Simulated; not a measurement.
**Pt: a two-dimensional strain map**

This session takes Pt and sets out to map the energy over biaxial and axial strain.

The COD entry's cell or inner coordinates are ideal or old and differ from later refinements, so a difference from it is no clean test against experiment.

Program: an electronic-structure code. Level of theory: DFT r2SCAN, scalar-relativistic, plane waves, PAW. These are calculated values, not measurements.

## (1) The system as given

Symmetry: Fm-3m, No. 225, cubic system. The conventional cell has a = 3.916 Å, b = 3.916 Å, c = 3.916 Å, α = 90.00°, β = 90.00°, γ = 90.00°. Pt (site symmetry m-3m) is surrounded by 12 Pt at 2.77 Å.

As a file:

```
Pt
1.0
     0.00000    1.95790    1.95790
     1.95790    0.00000    1.95790
     1.95790    1.95790    0.00000
Pt
1
Direct
  0.00000 0.00000 0.00000
```

No relaxation comes first: the listed cell is the starting point.

## (2) The reference cell

Reference values: F = -12536.7933 eV; pressure 5.38 GPa; largest force 0.000 eV/Å; gap on the mesh none (metal). It was computed beforehand with the settings of the runs below.

## (3) Next: a two-dimensional strain map

The cell is strained by p along both x and y and by q along z, with fractional coordinates fixed.

## (4) At p = -0.050, q = -0.050

Input file input.yaml:

```yaml
crystal:
  lattice:
    - [0.0, 1.860005, 1.860005]
    - [1.860005, 0.0, 1.860005]
    - [1.860005, 1.860005, 0.0]
  atoms:
    - { symbol: Pt, position: [0.0, 0.0, 0.0] }
basis:
  ecutwfc: 500
kpoints:
  mp_grid: { grid: [20, 20, 20] }
hamiltonian:
  xc: r2scan
scf:
  occupations: { method: gaussian, width: 0.15 }
output:
  forces: true
  stress: true
  eigenvalues: true
  write_density: true
  write_potential: true
  elf: true
  volumetric_format: npy
```

Launch:

```bash
dft run input.yaml --threads 1 --pin off --max-ram 2560MiB --backend cpu --events-out ev --progress --plain --runs-dir out
```

Log (excerpt; [...] marks lines left out):

```text
Warning: RAYON_NUM_THREADS=1 ignored (pool sized by the plan → 1); use --threads N
[...]
Pseudopotentials: kind: paw
Pseudopotential: Pt, paw, valence charge 18, recommended cutoff 500 eV (meta_gga), Pt.paw
Functional definition: r2SCAN
[...]
Crystal: 1 atoms, lattice volume = 12.870 Å³
Basis set: ecut = 500 eV, 331 PW (Γ), exchange–correlation on 80×80×80 points (64 copies of the dense FFT grid, shifted against one another)
Bands: 13, of which v1, the nominal top of the filled ones, is band 9 counted from 1 (8 counted from 0)
Symmetry: 48 space group operations
Space group: Fm-3m (ITA 225), of the structure as read, at distance tolerance 2.3e-5 Å
k-points: 256 of 8000
[...]
SCF converged after 6 iterations
Free energy (F): -12536.327820 eV
[...]
E sigma→0 (E₀):  -12536.320959 eV
Entropy (-TS):   -0.013722 eV (-13.722 meV/atom)
Fermi energy:    28.494447 eV
[...]
--- Forces (eV/Å), atoms counted from 1 ---
  atom   1  Pt    -0.00000000    -0.00000000    -0.00000000
[...]
--- Stress (GPa, compression-positive) ---
       74.353569       0.000000      -0.000000
        0.000000      74.353569       0.000000
       -0.000000      -0.000000      74.353569
  P = ⅓ Tr σ = 74.3536 GPa (743.536 kbar)
--- Band table (eV; the first three rows and the last of 256) ---
  k-point 0: bands = ["-72.7564", "-25.9889", "-25.9889", "-25.9889", "16.0654", "23.4189", "23.4189", "23.4189", "26.2420", "26.2420", "43.2138", "49.3124", "49.3124"]
[...]
```

Run time: 12 s. Hardware: 1 thread of Intel Xeon at 2.50GHz (Skylake/Cascade Lake), shared host; peak memory 0.38 GiB.

Axes a, b and c in the maps are those of this run's conventional cell (a, b, c = 3.720, 3.720, 3.720 Å).

Density in a lattice plane of the grid's cell (edges 3.72 and 3.72 Å, at 0.000 of the third edge), which holds Pt.

Values in e/Å³, 12 rows by 12 columns:
```
 9.96  7.86  3.71  0.92  0.38  0.24  0.21  0.24  0.38  0.92  3.71  7.85
 5.09  3.71  1.63  0.61  0.40  0.38  0.39  0.38  0.41  0.61  1.63  3.71
 1.17  0.92  0.61  0.49  0.61  0.92  1.17  0.92  0.61  0.49  0.61  0.92
 0.39  0.38  0.40  0.61  1.63  3.71  5.09  3.71  1.63  0.61  0.41  0.38
 0.21  0.24  0.38  0.92  3.71  7.86  9.96  7.85  3.71  0.92  0.38  0.24
 0.18  0.21  0.39  1.17  5.09  9.96 11.92  9.96  5.09  1.17  0.39  0.21
 0.21  0.24  0.38  0.92  3.71  7.85  9.96  7.86  3.71  0.92  0.38  0.24
 0.39  0.38  0.41  0.61  1.63  3.71  5.09  3.71  1.63  0.61  0.40  0.38
 1.17  0.92  0.61  0.49  0.61  0.92  1.17  0.92  0.61  0.49  0.61  0.92
 5.09  3.71  1.63  0.61  0.41  0.38  0.39  0.38  0.40  0.61  1.63  3.71
 9.96  7.85  3.71  0.92  0.38  0.24  0.21  0.24  0.38  0.92  3.71  7.86
11.92  9.96  5.09  1.17  0.39  0.21  0.18  0.21  0.39  1.17  5.09  9.96
```
Columns run along the first of these edges and rows up along the second, over one cell in 12 and 12 even steps from the bottom left corner. Atoms in the plane (fractional): Pt at (0.00, 0.00), Pt at (0.50, 0.50).

ELF in the same plane.

Ten even steps from ' ' (0.12) to '@' (0.68):
```
@@@@@@@@%%**==::....          ....::==**%%@@@@@@
@@@@@@%%##++--::......      ......::--++##%%@@@@
@@@@%%##++--::::::..............::::::--++##%%@@
####**++----::::::::::::::::::::::::::----++**##
====----::::::::::----======----::::::::::----==
::::::::::::::----++**######**++----::::::::::::
........::::::--++##%%@@@@@@%%##++--::::::......
    ......::--++##%%@@@@@@@@@@%%##++--::......  
      ....::==**%%@@@@@@@@@@@@@@%%**==::....    
      ....--==##@@@@@@@@@@@@@@@@@@##==--....    
      ....::==**%%@@@@@@@@@@@@@@%%**==::....    
    ......::--++##%%@@@@@@@@@@%%##++--::......  
........::::::--++##%%@@@@@@%%##++--::::::......
::::::::::::::----++**######**++----::::::::::::
====----::::::::::----======----::::::::::----==
####**++----::::::::::::::::::::::::::----++**##
@@@@%%##++--::::::..............::::::--++##%%@@
@@@@@@%%##++--::......      ......::--++##%%@@@@
@@@@@@@@%%**==::....          ....::==**%%@@@@@@
@@@@@@@@@@##==--....          ....--==##@@@@@@@@
```
Columns run along the first of these edges and rows up along the second, over one cell in 24 and 20 even steps from the bottom left corner. Atoms in the plane (fractional): Pt at (0.00, 0.00), Pt at (0.50, 0.50).

Both are smooth fields of the valence electrons: close to the nuclei they are not physical.

## (5) At p = -0.050, q = 0.000

Input file input.yaml:

```yaml
crystal:
  lattice:
    - [0.0, 1.860005, 1.9579]
    - [1.860005, 0.0, 1.9579]
    - [1.860005, 1.860005, 0.0]
  atoms:
    - { symbol: Pt, position: [0.0, 0.0, 0.0] }
basis:
  ecutwfc: 500
kpoints:
  mp_grid: { grid: [20, 20, 20] }
hamiltonian:
  xc: r2scan
scf:
  occupations: { method: gaussian, width: 0.15 }
output:
  forces: true
  stress: true
  eigenvalues: true
```

Launch:

```bash
dft run input.yaml --threads 1 --pin off --max-ram 2560MiB --backend cpu --events-out ev --progress --plain --runs-dir out
```

Log (excerpt; [...] marks lines left out):

```text
[...]
SCF converged after 6 iterations
Free energy (F): -12536.565743 eV
[...]
E sigma→0 (E₀):  -12536.557849 eV
Entropy (-TS):   -0.015789 eV (-15.789 meV/atom)
Fermi energy:    26.650881 eV
[...]
--- Forces (eV/Å), atoms counted from 1 ---
  atom   1  Pt     0.00000000     0.00000000    -0.00000000
[...]
--- Stress (GPa, compression-positive) ---
       49.234162       0.000000       0.000000
        0.000000      49.234162      -0.000000
        0.000000      -0.000000      39.869293
  P = ⅓ Tr σ = 46.1125 GPa (461.125 kbar)
--- Band table (eV; the first three rows and the last of 641) ---
  k-point 0: bands = ["-74.3415", "-27.6392", "-27.6216", "-27.6216", "14.8933", "21.5240", "22.2523", "22.2523", "24.1279", "25.0080", "41.6739", "46.3860", "47.9564"]
[...]
```

Wall time 26 s (1 thread of Intel Xeon at 2.50GHz (Skylake/Cascade Lake), shared host); peak memory 0.46 GiB.

## (6) p = -0.050, q = 0.050

input.yaml: that of step 5 with these lines changed.

```diff
@@ -2,4 +2,4 @@
   lattice:
-    - [0.0, 1.860005, 1.9579]
-    - [1.860005, 0.0, 1.9579]
+    - [0.0, 1.860005, 2.055795]
+    - [1.860005, 0.0, 2.055795]
     - [1.860005, 1.860005, 0.0]
```

Launch:

```bash
dft run input.yaml --threads 1 --pin off --max-ram 2560MiB --backend cpu --events-out ev --progress --plain --runs-dir out
```

Log (excerpt; [...] marks lines left out):

```text
[...]
SCF converged after 6 iterations
Free energy (F): -12536.678597 eV
[...]
E sigma→0 (E₀):  -12536.670270 eV
Entropy (-TS):   -0.016654 eV (-16.654 meV/atom)
Fermi energy:    24.957286 eV
[...]
--- Forces (eV/Å), atoms counted from 1 ---
  atom   1  Pt     0.00000000     0.00000000     0.00000000
[...]
--- Stress (GPa, compression-positive) ---
       31.040322       0.000000       0.000000
        0.000000      31.040322       0.000000
        0.000000       0.000000      14.822037
  P = ⅓ Tr σ = 25.6342 GPa (256.342 kbar)
--- Band table (eV; the first three rows and the last of 641) ---
  k-point 0: bands = ["-75.7709", "-29.1177", "-29.0895", "-29.0895", "13.8498", "19.8358", "21.2121", "21.2121", "22.2178", "23.8392", "40.3485", "43.8933", "46.6323"]
[...]
```

Run time: 30 s. Hardware: 1 thread of Intel Xeon at 2.50GHz (Skylake/Cascade Lake), shared host; peak memory 0.48 GiB.

## (7) p = 0.000, q = -0.050

input.yaml: that of step 6 with these lines changed.

```diff
@@ -2,5 +2,5 @@
   lattice:
-    - [0.0, 1.860005, 2.055795]
-    - [1.860005, 0.0, 2.055795]
-    - [1.860005, 1.860005, 0.0]
+    - [0.0, 1.9579, 1.860005]
+    - [1.9579, 0.0, 1.860005]
+    - [1.9579, 1.9579, 0.0]
   atoms:
```

Launch:

```bash
dft run input.yaml --threads 1 --pin off --max-ram 2560MiB --backend cpu --events-out ev --progress --plain --runs-dir out
```

Log (excerpt; [...] marks lines left out):

```text
[...]
SCF converged after 6 iterations
Free energy (F): -12536.721298 eV
[...]
E sigma→0 (E₀):  -12536.713093 eV
Entropy (-TS):   -0.016411 eV (-16.411 meV/atom)
Fermi energy:    24.915431 eV
[...]
--- Forces (eV/Å), atoms counted from 1 ---
  atom   1  Pt    -0.00000000    -0.00000000     0.00000000
[...]
--- Stress (GPa, compression-positive) ---
       21.790563       0.000000      -0.000000
        0.000000      21.790563      -0.000000
       -0.000000      -0.000000      26.297157
  P = ⅓ Tr σ = 23.2928 GPa (232.928 kbar)
--- Band table (eV; the first three rows and the last of 641) ---
  k-point 0: bands = ["-75.8530", "-29.1862", "-29.1862", "-29.1820", "13.7893", "20.4347", "20.4347", "21.0689", "22.6208", "23.3604", "40.1398", "45.0820", "45.0820"]
[...]
```

Wall time 28 s (1 thread of Intel Xeon at 2.50GHz (Skylake/Cascade Lake), shared host); peak memory 0.47 GiB.

## (8) At p = 0.000, q = 0.050

input.yaml: that of step 7 with these lines changed.

```diff
@@ -2,4 +2,4 @@
   lattice:
-    - [0.0, 1.9579, 1.860005]
-    - [1.9579, 0.0, 1.860005]
+    - [0.0, 1.9579, 2.055795]
+    - [1.9579, 0.0, 2.055795]
     - [1.9579, 1.9579, 0.0]
```

Launch:

```bash
dft run input.yaml --threads 1 --pin off --max-ram 2560MiB --backend cpu --events-out ev --progress --plain --runs-dir out
```

Log (excerpt; [...] marks lines left out):

```text
[...]
SCF converged after 6 iterations
Free energy (F): -12536.779964 eV
[...]
E sigma→0 (E₀):  -12536.769937 eV
Entropy (-TS):   -0.020054 eV (-20.054 meV/atom)
Fermi energy:    21.787895 eV
[...]
--- Forces (eV/Å), atoms counted from 1 ---
  atom   1  Pt     0.00000000    -0.00000000    -0.00000000
[...]
--- Stress (GPa, compression-positive) ---
       -5.685834       0.000000      -0.000000
        0.000000      -5.685834      -0.000000
       -0.000000      -0.000000     -10.171913
  P = ⅓ Tr σ = -7.1812 GPa (-71.812 kbar)
--- Band table (eV; the first three rows and the last of 641) ---
  k-point 0: bands = ["-78.5873", "-31.9932", "-31.9881", "-31.9881", "11.8237", "17.7803", "18.3475", "18.3475", "19.8196", "20.4668", "37.2957", "41.4137", "42.5500"]
[...]
```

Run time: 31 s. Hardware: 1 thread of Intel Xeon at 2.50GHz (Skylake/Cascade Lake), shared host; peak memory 0.51 GiB.

## (9) Point p = 0.050, q = -0.050

input.yaml: that of step 8 with these lines changed.

```diff
@@ -2,5 +2,5 @@
   lattice:
-    - [0.0, 1.9579, 2.055795]
-    - [1.9579, 0.0, 2.055795]
-    - [1.9579, 1.9579, 0.0]
+    - [0.0, 2.055795, 1.860005]
+    - [2.055795, 0.0, 1.860005]
+    - [2.055795, 2.055795, 0.0]
   atoms:
@@ -19 +19,5 @@
   eigenvalues: true
+  write_density: true
+  write_potential: true
+  elf: true
+  volumetric_format: npy
```

Launch:

```bash
dft run input.yaml --threads 1 --pin off --max-ram 2560MiB --backend cpu --events-out ev --progress --plain --runs-dir out
```

Log (excerpt; [...] marks lines left out):

```text
[...]
SCF converged after 6 iterations
Free energy (F): -12536.771910 eV
[...]
E sigma→0 (E₀):  -12536.762785 eV
Entropy (-TS):   -0.018250 eV (-18.250 meV/atom)
Fermi energy:    21.822159 eV
[...]
--- Forces (eV/Å), atoms counted from 1 ---
  atom   1  Pt     0.00000000    -0.00000000    -0.00000000
[...]
--- Stress (GPa, compression-positive) ---
       -7.544677       0.000000      -0.000000
        0.000000      -7.544677      -0.000000
       -0.000000      -0.000000      -3.427744
  P = ⅓ Tr σ = -6.1724 GPa (-61.724 kbar)
--- Band table (eV; the first three rows and the last of 641) ---
  k-point 0: bands = ["-78.5155", "-31.9224", "-31.9131", "-31.9131", "11.8761", "17.9139", "17.9139", "18.9547", "19.5798", "20.7336", "37.5064", "41.4446", "41.4446"]
[...]
```

Wall time 39 s (1 thread of Intel Xeon at 2.50GHz (Skylake/Cascade Lake), shared host); peak memory 0.49 GiB.

The maps below are laid out on this run's own conventional cell (a, b, c = 2.907, 2.907, 3.720 Å).

Density in a lattice plane of the grid's cell (edges 2.91 and 3.72 Å, at 0.000 of the third edge), which holds Pt.

Ten even steps from ' ' (0.13 e/Å³) to '@' (11.87 e/Å³):
```
@@%%##++--..              ..--++##%%
####++==::..              ..::==++##
++==--::..                  ..::--==
::::....                      ....::
..                                  
                                    
                                    
                                    
                                    
                                    
                                    
                                    
                                    
                                    
..                                  
::::....                      ....::
++==--::..                  ..::--==
####++==::..              ..::==++##
@@%%##++--..              ..--++##%%
@@@@%%**--..              ..--**%%@@
```
Columns run along the first of these edges and rows up along the second, over one cell in 18 and 20 even steps from the bottom left corner. Atoms in the plane (fractional): Pt at (0.00, 0.00).

ELF in the same plane.

Ten even steps from ' ' (0.11) to '@' (0.68):
```
@@@@@@@@%%**==::::::::::==**%%@@@@@@
@@@@@@%%**==--::::::::::--==**%%@@@@
@@@@%%**++--::::::::::::::--++**%%@@
%%##**++--::::::::::::::::::--++**##
++++==--::::::::::::::::::::::--==++
----::::::::::::::::::::::::::::::--
::........::::::::::::::::::........
    ..........::::::::::..........  
        ......::::::::::......      
        ......::::::::::......      
        ......::::::::::......      
    ..........::::::::::..........  
::........::::::::::::::::::........
----::::::::::::::::::::::::::::::--
++++==--::::::::::::::::::::::--==++
%%##**++--::::::::::::::::::--++**##
@@@@%%**++--::::::::::::::--++**%%@@
@@@@@@%%**==--::::::::::--==**%%@@@@
@@@@@@@@%%**==::::::::::==**%%@@@@@@
@@@@@@@@%%**==--::::::--==**%%@@@@@@
```
Columns run along the first of these edges and rows up along the second, over one cell in 18 and 20 even steps from the bottom left corner. Atoms in the plane (fractional): Pt at (0.00, 0.00).

Both are smooth fields of the valence electrons: close to the nuclei they are not physical.

## (10) At p = 0.050, q = 0.000

Input file input.yaml:

```yaml
crystal:
  lattice:
    - [0.0, 2.055795, 1.9579]
    - [2.055795, 0.0, 1.9579]
    - [2.055795, 2.055795, 0.0]
  atoms:
    - { symbol: Pt, position: [0.0, 0.0, 0.0] }
basis:
  ecutwfc: 500
kpoints:
  mp_grid: { grid: [20, 20, 20] }
hamiltonian:
  xc: r2scan
scf:
  occupations: { method: gaussian, width: 0.15 }
output:
  forces: true
  stress: true
  eigenvalues: true
```

Launch:

```bash
dft run input.yaml --threads 1 --pin off --max-ram 2560MiB --backend cpu --events-out ev --progress --plain --runs-dir out
```

Log (excerpt; [...] marks lines left out):

```text
[...]
SCF converged after 6 iterations
Free energy (F): -12536.720999 eV
[...]
E sigma→0 (E₀):  -12536.710491 eV
Entropy (-TS):   -0.021016 eV (-21.016 meV/atom)
Fermi energy:    20.376736 eV
[...]
--- Forces (eV/Å), atoms counted from 1 ---
  atom   1  Pt     0.00000000     0.00000000    -0.00000000
[...]
--- Stress (GPa, compression-positive) ---
      -17.678815       0.000000       0.000000
        0.000000     -17.678815       0.000000
        0.000000       0.000000     -15.604426
  P = ⅓ Tr σ = -16.9874 GPa (-169.874 kbar)
--- Band table (eV; the first three rows and the last of 641) ---
  k-point 0: bands = ["-79.8206", "-33.2537", "-33.2496", "-33.2496", "10.9486", "16.8641", "16.8641", "17.3593", "18.5780", "19.1251", "35.9860", "40.2212", "40.2212"]
[...]
```

Run time: 29 s. Hardware: 1 thread of Intel Xeon at 2.50GHz (Skylake/Cascade Lake), shared host; peak memory 0.51 GiB.

[end of part 1 of 3]
